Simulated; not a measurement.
**WS2: C on a S site**

Aim: put C on a S site into a supercell of WS2, relax it, and see where its spin, its levels and any extra charge sit.

Computed with an electronic-structure code (DFT PBE, scalar-relativistic, plane waves, PAW, unless a step's input says otherwise).

## (1) The structure to begin with

It takes space group P3m1 (No. 156, trigonal). Conventional cell: a = 3.183 Å, b = 3.183 Å, c = 28.532 Å, α = 90.00°, β = 90.00°, γ = 120.00°. W (site symmetry 3m) is surrounded by 6 S at 2.41 Å. S (site symmetry 3m) is surrounded by 3 W at 2.41 Å. Only part of the 9 independent sites is listed.

Coordinates:

```
CELL_PARAMETERS angstrom
-3.18295 -5.51304 0.00000
3.18295 -5.51304 0.00000
-1.59148 -2.75652 28.53222
ATOMIC_POSITIONS crystal
W 0.83702 0.66667 0.65929
W 0.33702 0.66667 0.65929
W 0.83702 0.16667 0.65929
W 0.33702 0.16667 0.65929
W 0.89057 0.33333 0.88553
W 0.39057 0.33333 0.88553
W 0.89057 0.83333 0.88553
W 0.39057 0.83333 0.88553
W 0.61615 0.33333 0.43436
W 0.11615 0.33333 0.43436
W 0.61615 0.83333 0.43436
W 0.11615 0.83333 0.43436
S 0.69657 0.66667 0.94019
S 0.19657 0.66667 0.94019
S 0.69657 0.16667 0.94019
S 0.19657 0.16667 0.94019
S 0.92215 0.66667 0.48903
S 0.42215 0.66667 0.48903
S 0.92215 0.16667 0.48903
S 0.42215 0.16667 0.48903
S 0.97636 0.33333 0.71395
S 0.47636 0.33333 0.71395
S 0.97636 0.83333 0.71395
S 0.47636 0.83333 0.71395
S 0.75124 0.66667 0.83085
S 0.25124 0.66667 0.83085
S 0.75124 0.16667 0.83085
S 0.25124 0.16667 0.83085
S 0.97681 0.66667 0.37971
S 0.47681 0.66667 0.37971
S 0.97681 0.16667 0.37971
S 0.47681 0.16667 0.37971
S 0.53102 0.33333 0.60462
S 0.03102 0.33333 0.60462
S 0.53102 0.83333 0.60462
S 0.03102 0.83333 0.60462
```

The runs take a perfect supercell of 36 atoms; the defect goes to fractional position (0.697, 0.667, 0.940).

## (2) The perfect supercell

input.yaml

```yaml
crystal:
  lattice:
    - [-3.182954, -5.513038, 0.0]
    - [3.182954, -5.513038, 0.0]
    - [-1.591477, -2.756519, 28.532218]
  atoms:
    - { symbol: W, position: [0.837023, 0.666667, 0.659287] }
    - { symbol: W, position: [0.337023, 0.666667, 0.659287] }
    - { symbol: W, position: [0.837023, 0.166667, 0.659287] }
    - { symbol: W, position: [0.337023, 0.166667, 0.659287] }
    - { symbol: W, position: [0.890566, 0.333334, 0.885534] }
    - { symbol: W, position: [0.390566, 0.333334, 0.885534] }
    - { symbol: W, position: [0.890566, 0.833334, 0.885534] }
    - { symbol: W, position: [0.390566, 0.833334, 0.885534] }
    - { symbol: W, position: [0.616152, 0.333334, 0.434362] }
    - { symbol: W, position: [0.116152, 0.333334, 0.434362] }
    - { symbol: W, position: [0.616152, 0.833334, 0.434362] }
    - { symbol: W, position: [0.116152, 0.833334, 0.434362] }
    - { symbol: S, position: [0.696574, 0.666666, 0.940186] }
    - { symbol: S, position: [0.196574, 0.666666, 0.940186] }
    - { symbol: S, position: [0.696574, 0.166666, 0.940186] }
    - { symbol: S, position: [0.196574, 0.166666, 0.940186] }
    - { symbol: S, position: [0.922151, 0.666667, 0.489031] }
    - { symbol: S, position: [0.422151, 0.666667, 0.489031] }
    - { symbol: S, position: [0.922151, 0.166667, 0.489031] }
    - { symbol: S, position: [0.422151, 0.166667, 0.489031] }
    - { symbol: S, position: [0.976357, 0.333334, 0.713952] }
    - { symbol: S, position: [0.476357, 0.333334, 0.713952] }
    - { symbol: S, position: [0.976357, 0.833334, 0.713952] }
    - { symbol: S, position: [0.476357, 0.833334, 0.713952] }
    - { symbol: S, position: [0.751243, 0.666666, 0.830848] }
    - { symbol: S, position: [0.251243, 0.666666, 0.830848] }
    - { symbol: S, position: [0.751243, 0.166666, 0.830848] }
    - { symbol: S, position: [0.251243, 0.166666, 0.830848] }
    - { symbol: S, position: [0.976812, 0.666666, 0.37971] }
    - { symbol: S, position: [0.476812, 0.666666, 0.37971] }
    - { symbol: S, position: [0.976812, 0.166666, 0.37971] }
    - { symbol: S, position: [0.476812, 0.166666, 0.37971] }
    - { symbol: S, position: [0.531021, 0.333333, 0.604625] }
    - { symbol: S, position: [0.031021, 0.333333, 0.604625] }
    - { symbol: S, position: [0.531021, 0.833333, 0.604625] }
    - { symbol: S, position: [0.031021, 0.833333, 0.604625] }
basis:
  ecutwfc: 420
  fft_grid_basis: typed
kpoints:
  mp_grid: { grid: [2, 2, 2] }
hamiltonian:
  xc: pbe
  pseudopotentials: { kind: paw }
scf:
  occupations: { method: gaussian, width: 0.05 }
output:
  forces: true
  stress: false
  eigenvalues: true
  bader: false
  write_density: true
  volumetric_format: npy
```

Launch:

```sh
$ dft run input.yaml --threads 4 --pin off --max-ram 10240MiB --backend cpu --events-out ev --progress --plain --runs-dir out
```

Output, cut to the lines that bear on the results:

```text
Warning: RAYON_NUM_THREADS=4 ignored (pool sized by the plan → 4); use --threads N
[...]
Pseudopotentials: kind: paw
Pseudopotential: W, paw, valence charge 14, recommended cutoff 420 eV (normal), W.paw
Pseudopotential: S, paw, valence charge 6, recommended cutoff 420 eV (normal), S.paw
Functional definition: PBE
[...]
Crystal: 36 atoms, lattice volume = 1001.352 Å³
Basis set: ecut = 420 eV, 19635 PW (Γ), exchange–correlation on 90×90×384 points (8 copies of the dense FFT grid, shifted against one another)
Bands: 192, of which v1, the nominal top of the filled ones, is band 156 counted from 1 (155 counted from 0)
Symmetry: 8 space group operations
Space group: P3m1 (ITA 156), of the structure as read, at distance tolerance 1.0e-4 Å
[...]
SCF iter   9: F=-146297.727637 eV  HF=-146297.727637 eV  |F-HF|=8.54e-8  |Δ(HF+E_count)|=   1.64e-8  Δρ=1.30e-6  dr2=9.51e-8  ethr=3.21e-11  ⟨swp⟩=12.8  Hψ=5032  notcnv=0
[...]
SCF converged after 9 iterations
Free energy (F): -146297.727637 eV
[...]
E sigma→0 (E₀):  -146297.727637 eV
Fermi energy:    6.298864 eV
[...]
--- Forces (eV/Å), atoms counted from 1 ---
  atom   1  W     -0.00001842     0.00001063     0.00374271
  atom   2  W     -0.00001842     0.00001063     0.00374271
  atom   3  W     -0.00001842     0.00001063     0.00374271
  atom   4  W     -0.00001842     0.00001063     0.00374271
  atom   5  W     -0.00013731     0.00007927     0.00905849
  atom   6  W     -0.00013731     0.00007927     0.00905849
  atom   7  W     -0.00013731     0.00007927     0.00905849
  atom   8  W     -0.00013731     0.00007927     0.00905849
[...]
--- Band table (eV; the first three rows and the last of 6) ---
[...]
```

Wall time 23 s (4 threads of Arm Neoverse V1, shared host); peak memory 4 GiB.

[end of part 1 of 4]
